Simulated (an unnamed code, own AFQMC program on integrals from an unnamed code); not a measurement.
# ScNH2F (doublet): AFQMC on the coupled-cluster ladder as a fragment species, def2-TZVP, part 2 of 2

unnamed code, Gaussian basis, and an in-house AFQMC program on its integrals; all values are calculated; def2-TZVP, frozen cores. The steps go on from the part before.

## (7) B3LYP (unrestricted)

in.yaml

```yaml
crystal:
  periodic: [false, false, false]
  atoms:
    - {symbol: N, position_ang: [-0.295360, 0.883039, 0.106693]}
    - {symbol: Sc, position_ang: [-0.257405, -1.027602, 0.407598]}
    - {symbol: F, position_ang: [-0.448647, -2.070085, -1.061436]}
    - {symbol: H, position_ang: [-0.204019, 1.585877, 0.840306]}
    - {symbol: H, position_ang: [-0.406069, 1.372671, -0.778861]}
basis:
  gaussian: {orbitals: def2-TZVP}
magnetization: {spin_polarized: true, initial_magnetization: 1}
hamiltonian: {xc: {name: B3LYP}}
```

Started as:

```bash
$ dft run in.yaml --threads 1 --pin off --events-out ev --progress --plain --max-ram 5632MiB --backend cpu
```

What it wrote:

```text
Functional definition: B3LYP
  name "B3LYP"
  cite "Stephens, Devlin, Chabalowski & Frisch, J. Phys. Chem. 98, 11623 (1994) doi:10.1021/j100096a001"
  cite "Becke, Phys. Rev. A 38, 3098 (1988) doi:10.1103/PhysRevA.38.3098"
  cite "Lee, Yang & Parr, Phys. Rev. B 37, 785 (1988) doi:10.1103/PhysRevB.37.785"
  cite "Vosko, Wilk & Nusair, Can. J. Phys. 58, 1200 (1980) doi:10.1139/p80-159"
  parameter a0 = 0.2
  parameter ax = 0.72
  parameter ac = 0.81
  exchange = (1 - a0 - ax)*slater_x + ax*b88_x + a0*exact_x
  correlation = (1 - ac)*vwn_rpa_c + ac*lyp_c
952 factors; their error is unknown
mean field evaluation 1: about -24931.2386 eV, gradient 5.9e1 eV
mean field evaluation 2: about -24846.7282 eV, gradient 1.4e2 eV
mean field evaluation 4: about -24943.4593 eV, gradient 1.1e1 eV
mean field evaluation 8: about -24943.9969 eV, gradient 2.4e-1 eV
mean field evaluation 16: about -24944.0750 eV, gradient 8.9e-4 eV
mean field evaluation 32: about -24943.9353 eV, gradient 1.3e0 eV
mean field -24944.07504456 eV, -916.6778501863 hartree, gradient 3.6e-5 eV, S^2 0.750674; 4 other end points of the search recorded, 0 dependent functions left out
reference -24944.07529286 eV, -916.6778593110 hartree; 20, 19 occupied and 99, 100 virtual orbitals, 952 factors
Total energy: -24944.07529286 eV, -916.6778593110 hartree
```

Wall time 6.5 s (1 thread of AMD EPYC 7R13 (Zen 3), shared host); peak memory 3 GiB.

From the report: ⟨S²⟩ of the determinant 0.751 (pure doublet: 0.75).

## (8) CCSD(T) on UHF

Changes to in.yaml since step 7:

```diff
@@ -9,4 +9,4 @@
 basis:
-  gaussian: {orbitals: def2-TZVP}
+  gaussian: {orbitals: "def2-QZVPP.json"}
 magnetization: {spin_polarized: true, initial_magnetization: 1}
-hamiltonian: {xc: {name: B3LYP}}
+correlation: {method: ccsd_t, electrons: outside_noble_gas}
```

Started as:

```bash
$ dft run in.yaml --threads 1 --pin off --events-out ev --progress --plain --max-ram 16896MiB --backend cuda --devices 0, --max-vram 18GiB
```

What it wrote:

```text
Functional definition: HF
  name "HF"
  cite "Fock, Z. Phys. 61, 126 (1930) doi:10.1007/BF01340294"
  parent pbe
  exchange = exact_x
  correlation = 0
1684 factors; integrals over basis functions are off by at most 7.8e-4 eV
mean field evaluation 1: about -24891.6688 eV, gradient 4.0e1 eV
mean field evaluation 2: about -24891.6711 eV, gradient 4.0e1 eV
mean field evaluation 4: about -24898.5294 eV, gradient 2.5e0 eV
mean field evaluation 8: about -24898.6818 eV, gradient 3.3e-1 eV
mean field evaluation 16: about -24891.6699 eV, gradient 4.0e1 eV
mean field evaluation 32: about -24898.6838 eV, gradient 8.1e-1 eV
mean field evaluation 64: about -24897.6942 eV, gradient 1.0e0 eV
mean field evaluation 96: about -24894.0956 eV, gradient 8.2e0 eV
mean field evaluation 128: about -24895.0959 eV, gradient 1.7e0 eV
mean field evaluation 160: about -24895.0192 eV, gradient 2.8e-1 eV
mean field evaluation 192: about -24897.8085 eV, gradient 1.4e0 eV
mean field -24898.69155982 eV, -915.0100378842 hartree, gradient 2.2e-6 eV, S^2 0.751250; 9 other end points of the search recorded, 0 dependent functions left out
determinant -24898.69155982 eV, -915.0100378842 hartree, with singles and doubles -24914.61878785 eV, -915.5953527183 hartree
determinant -24897.74670066 eV, -914.9753149504 hartree, with singles and doubles -24913.63725780 eV, -915.5592821544 hartree
determinant -24897.73459569 eV, -914.9748701009 hartree, with singles and doubles -24913.62035464 eV, -915.5586609747 hartree
determinant -24895.38191881 eV, -914.8884108204 hartree, with singles and doubles -24910.35546222 eV, -915.4386783913 hartree
11 core orbitals not correlated: weight in the atoms' cores, before any rotation towards them, 0.836 or more for the frozen orbitals, at most 0.159 for the correlated occupied ones
reference -24898.69155982 eV, -915.0100378842 hartree; 9, 8 occupied and 247, 248 virtual orbitals, 1684 factors
second order -15.75344647 eV of doubles, -0.00000000 eV of singles
cycle   1  -15.67798446 eV  change    -1.5e0 eV  update   3.3e-2
cycle   2  -15.74311958 eV  change   -6.5e-2 eV  update   1.2e-2
cycle   3  -15.74155269 eV  change    1.6e-3 eV  update   8.1e-3
cycle   4  -15.74192589 eV  change   -3.7e-4 eV  update   4.2e-3
cycle   5  -15.74296758 eV  change   -1.0e-3 eV  update   2.5e-3
cycle   6  -15.74454291 eV  change   -1.6e-3 eV  update   1.8e-3
cycle   7  -15.74409053 eV  change    4.5e-4 eV  update   1.1e-3
cycle   8  -15.74444117 eV  change   -3.5e-4 eV  update   5.9e-4
cycle   9  -15.74449740 eV  change   -5.6e-5 eV  update   2.7e-4
cycle  10  -15.74436144 eV  change    1.4e-4 eV  update   1.2e-4
cycle  11  -15.74444080 eV  change   -7.9e-5 eV  update   6.2e-5
cycle  12  -15.74444044 eV  change    3.6e-7 eV  update   3.2e-5
cycle  13  -15.74443721 eV  change    3.2e-6 eV  update   1.6e-5
perturbative correction -0.65151487 eV, -0.0239427297 hartree
Total energy: -24915.08751190 eV, -915.6125780095 hartree
```

Run time: 23 s. Hardware: 1 × NVIDIA H100 80GB HBM3 with 1 thread of AMD EPYC 7R13 (Zen 3), shared host; peak host memory 3 GiB.

From the report: ⟨S²⟩ of the determinant 0.751 (pure doublet: 0.75); correlation -16.3960 eV; T1 0.021; largest double amplitude 0.02.

## (9) wB97M-V (unrestricted)

Changes to in.yaml since step 8:

```diff
@@ -9,4 +9,5 @@
 basis:
-  gaussian: {orbitals: "def2-QZVPP.json"}
+  gaussian: {orbitals: def2-TZVP}
 magnetization: {spin_polarized: true, initial_magnetization: 1}
-correlation: {method: ccsd_t, electrons: outside_noble_gas}
+hamiltonian: {xc: {name: wB97M-V}}
+output: {orbitals: {seedname: orbitals}}
```

Started as:

```bash
$ dft run in.yaml --threads 1 --pin off --events-out ev --progress --plain --max-ram 5632MiB --backend cpu
```

What it wrote:

```text
Functional definition: wB97M-V
  name "wB97M-V"
  cite "Mardirossian & Head-Gordon, J. Chem. Phys. 144, 214110 (2016) doi:10.1063/1.4952647"
  cite "Becke, J. Chem. Phys. 107, 8554 (1997) doi:10.1063/1.475007"
  cite "Vydrov & Van Voorhis, J. Chem. Phys. 133, 244103 (2010) doi:10.1063/1.3521275"
  # Of w^i u^j: cxij and so on, Table III.
  parameter omega = 0.3/bohr
  parameter cx = 0.15
  parameter cx01 = 1.007
  parameter cx10 = 0.259
  parameter css00 = 0.443
  parameter css04 = -1.437
  parameter css10 = -4.535
  parameter css20 = -3.390
  parameter css43 = 4.278
  parameter cos00 = 1.000
  parameter cos10 = 1.358
  parameter cos20 = 2.924
  parameter cos21 = -8.812
  parameter cos60 = -1.390
  parameter cos61 = 9.142
  parameter b = 6.0
  parameter c = 0.01
  gx(w, u) = 1 - cx + cx01*u + cx10*w
  gss(w, u) = css00 + css04*u^4 + css10*w + css20*w^2 + css43*w^4*u^3
  gos(w, u) = cos00 + cos10*w + (cos20 + cos21*u)*w^2 + (cos60 + cos61*u)*w^6
  exchange = spin_sum(e_x_unif_sr(omega)*gx(b97_w, b97_u_x)) + cx*exact_x_sr(omega) + exact_x_lr(omega)
  correlation = spin_sum(e_c_pw_mod_same_spin*gss(b97_w, b97_u_same))
      + integral(e_c_pw_mod_opposite_spin*gos(b97_w_opposite, b97_u_opposite)) + vv10(b, c)
916 factors; their error is unknown
197 factors; integrals over basis functions are off by at most 1.8e-5 eV
mean field evaluation 1: about -24930.6808 eV, gradient 5.1e1 eV
mean field evaluation 2: about -24917.0900 eV, gradient 8.3e1 eV
mean field evaluation 4: about -24940.6859 eV, gradient 3.3e0 eV
mean field evaluation 8: about -24940.7622 eV, gradient 2.1e-1 eV
mean field evaluation 16: about -24940.8121 eV, gradient 7.1e-3 eV
mean field evaluation 32: about -24940.8121 eV, gradient 3.7e-5 eV
mean field -24940.81211747 eV, -916.5579398273 hartree, gradient 3.7e-5 eV, S^2 0.750548; 6 other end points of the search recorded, 0 dependent functions left out
reference -24940.81217814 eV, -916.5579420571 hartree; 20, 19 occupied and 99, 100 virtual orbitals, 916 factors
Total energy: -24940.81217814 eV, -916.5579420571 hartree
```

It took 44 s on 1 thread of AMD EPYC 7R13 (Zen 3), shared host; peak memory 3 GiB.

From the report: ⟨S²⟩ of the determinant 0.751 (pure doublet: 0.75).

## (10) B2PLYP (unrestricted)

Changes to in.yaml since step 9:

```diff
@@ -11,3 +11,3 @@
 magnetization: {spin_polarized: true, initial_magnetization: 1}
-hamiltonian: {xc: {name: wB97M-V}}
-output: {orbitals: {seedname: orbitals}}
+hamiltonian: {xc: {name: B2PLYP}}
+correlation: {electrons: outside_noble_gas}
```

The command is unchanged.

What it wrote:

```text
Functional definition: B2PLYP
  name "B2PLYP"
  cite "Grimme, J. Chem. Phys. 124, 034108 (2006) doi:10.1063/1.2148954"
  cite "Becke, Phys. Rev. A 38, 3098 (1988) doi:10.1103/PhysRevA.38.3098"
  cite "Lee, Yang & Parr, Phys. Rev. B 37, 785 (1988) doi:10.1103/PhysRevB.37.785"
  parameter a = 0.53
  parameter c = 0.27
  exchange = (1 - a)*b88_x + a*exact_x
  correlation = (1 - c)*lyp_c + c*(mp2_os + mp2_ss)
942 factors; integrals over basis functions are off by at most 1.5e-3 eV
mean field evaluation 1: about -24920.2861 eV, gradient 5.0e1 eV
mean field evaluation 2: about -24920.3145 eV, gradient 5.0e1 eV
mean field evaluation 4: about -24929.3544 eV, gradient 9.0e0 eV
mean field evaluation 8: about -24929.7531 eV, gradient 1.3e0 eV
mean field evaluation 16: about -24929.7637 eV, gradient 1.6e-2 eV
mean field evaluation 32: about -24929.7638 eV, gradient 1.5e-5 eV
mean field evaluation 64: about -24903.9394 eV, gradient 4.3e1 eV
mean field -24929.76378754 eV, -916.1519211914 hartree, gradient 7.0e-6 eV, S^2 0.750921; 6 other end points of the search recorded, 0 dependent functions left out
11 core orbitals not correlated: weight in the atoms' cores, before any rotation towards them, 0.897 or more for the frozen orbitals, at most 0.105 for the correlated occupied ones
reference -24929.76394288 eV, -916.1519269000 hartree; 9, 8 occupied and 99, 100 virtual orbitals, 942 factors
second order -17.67168603 eV of doubles, -0.00000000 eV of singles
Total energy: -24934.53529811 eV, -916.3272709705 hartree
```

It took 14 s on 1 thread of AMD EPYC 7R13 (Zen 3), shared host; peak memory 3 GiB.

From the report: ⟨S²⟩ of the determinant 0.751 (pure doublet: 0.75).

## (11) Phaseless AFQMC, CISD trial on UHF

It reads the integrals that the CCSD(T) run on this determinant wrote.

Started as:

```bash
$ afqmc ham --method phaseless --trial cisd --walkers 1200 --populations 20 --least-time 60 --time-step 0.005 --steps-per-block 50 --equilibration-blocks 40 --max-blocks 4000 --target-error 0.00024 --factor-cut 1e-05 --start spin_pure --seed 4136 --release-times 0.24,0.6,1.2,1.8,2.6 --release-step 0.04 --release-every 4 --taylor-order 6
```

What it wrote:

```text
orbitals 108  electrons 9 8  factors 852 of 942
reference energy -914.98303571 Eh
CCSD correlation -0.53250216 Eh in 17 cycles, weight of the determinant in the CISD state 0.8618
energy of the start -915.515487 Eh
 block  time / (1/Eh)  mean weight  energy / Eh
     1     0.250  1.0000  -915.510777
     2     0.500  0.9990  -915.518613
     3     0.750  1.0009  -915.523934
     4     1.000  0.9999  -915.528769
     5     1.250  1.0007  -915.531361
     6     1.500  0.9993  -915.530420
     7     1.750  1.0004  -915.531630
     8     2.000  1.0002  -915.535465
     9     2.250  0.9997  -915.536801
    10     2.500  0.9990  -915.535907
    13     3.250  0.9994  -915.535939
    16     4.000  1.0003  -915.539516
    19     4.750  1.0002  -915.536757
    22     5.500  0.9985  -915.540914
    25     6.250  0.9999  -915.537859
    28     7.000  1.0001  -915.538303
    31     7.750  1.0005  -915.543858
    34     8.500  1.0001  -915.536967
    37     9.250  0.9990  -915.537275
    40    10.000  1.0005  -915.533575
    43    10.750  0.9979  -915.534550
    46    11.500  1.0000  -915.535409
    49    12.250  0.9999  -915.537988
    52    13.000  1.0007  -915.537862
    55    13.750  0.9996  -915.539208
    58    14.500  0.9983  -915.537411
    61    15.250  0.9986  -915.536665
    64    16.000  1.0013  -915.535281
    67    16.750  0.9998  -915.538214
    70    17.500  0.9995  -915.535110
    73    18.250  1.0008  -915.537305
    76    19.000  0.9997  -915.539369
    79    19.750  0.9994  -915.537254
    82    20.500  1.0003  -915.532530
    85    21.250  0.9991  -915.533848
    88    22.000  1.0005  -915.529149
    91    22.750  1.0004  -915.535636
    94    23.500  1.0004  -915.534625
    97    24.250  0.9987  -915.537322
   100    25.000  1.0005  -915.533647
   103    25.750  0.9982  -915.538474
   106    26.500  0.9992  -915.532941
   109    27.250  1.0018  -915.533762
   112    28.000  0.9998  -915.536729
   115    28.750  1.0006  -915.535140
   118    29.500  0.9999  -915.536621
   121    30.250  1.0002  -915.538508
   124    31.000  0.9997  -915.536914
   127    31.750  0.9993  -915.538406
   130    32.500  0.9995  -915.536511
   133    33.250  1.0000  -915.534130
   136    34.000  0.9987  -915.533930
error from the spread of 20 populations
released: time / (1/Eh)  energy / Eh  error  mean overlap
  0.24  -915.536369  0.000517  0.9880
  0.60  -915.536656  0.000544  0.9718
  1.20  -915.535430  0.000814  0.9626
  1.80  -915.537447  0.001278  0.9328
  2.60  -915.535551  0.001256  0.9384
energy -915.536040 +/- 0.000403 Eh
```

Hardware: 1 × NVIDIA H100 80GB HBM3 with 2 threads of AMD EPYC 7R13 (Zen 3), shared host.

Energy -24913.0048 ± 0.0110 eV. Caveats: constraint bias not in the error; error above the target.

## (12) All levels side by side

On the UHF determinant, counted from CCSD(T) (a yardstick, not exact):

| level | energy (eV) | from CCSD(T) (meV) | statistical error (meV) |
| --- | --- | --- | --- |
| HF | -24897.9568 | +15032.3 |  |
| MP2 | -24912.2938 | +695.3 |  |
| CCSD | -24912.4469 | +542.2 |  |
| CCSD(T) | -24912.9891 | 0.0 |  |
| Phaseless AFQMC, CISD trial, step 0.005, 1200 walkers | -24913.0048 | -15.7 | 11.0 |

The functionals' totals stand on their own zeros and serve differences with other points: PBE -24933.199 eV; r2SCAN -24940.649 eV; PBE0 -24933.914 eV; B3LYP -24944.075 eV; wB97M-V -24940.812 eV; B2PLYP -24934.535 eV.

## (13) What came out

What follows sums up all 2 parts.

| quantity | value |
| --- | --- |
| Phaseless AFQMC, CISD trial on UHF from CCSD(T) | -15.7 ± 11.0 meV |

On UHF the phaseless walk with the CISD trial lies -15.7 meV from CCSD(T), within three error bars. Error bars are statistical and leave out the constraint, the time step and what remains of the start.
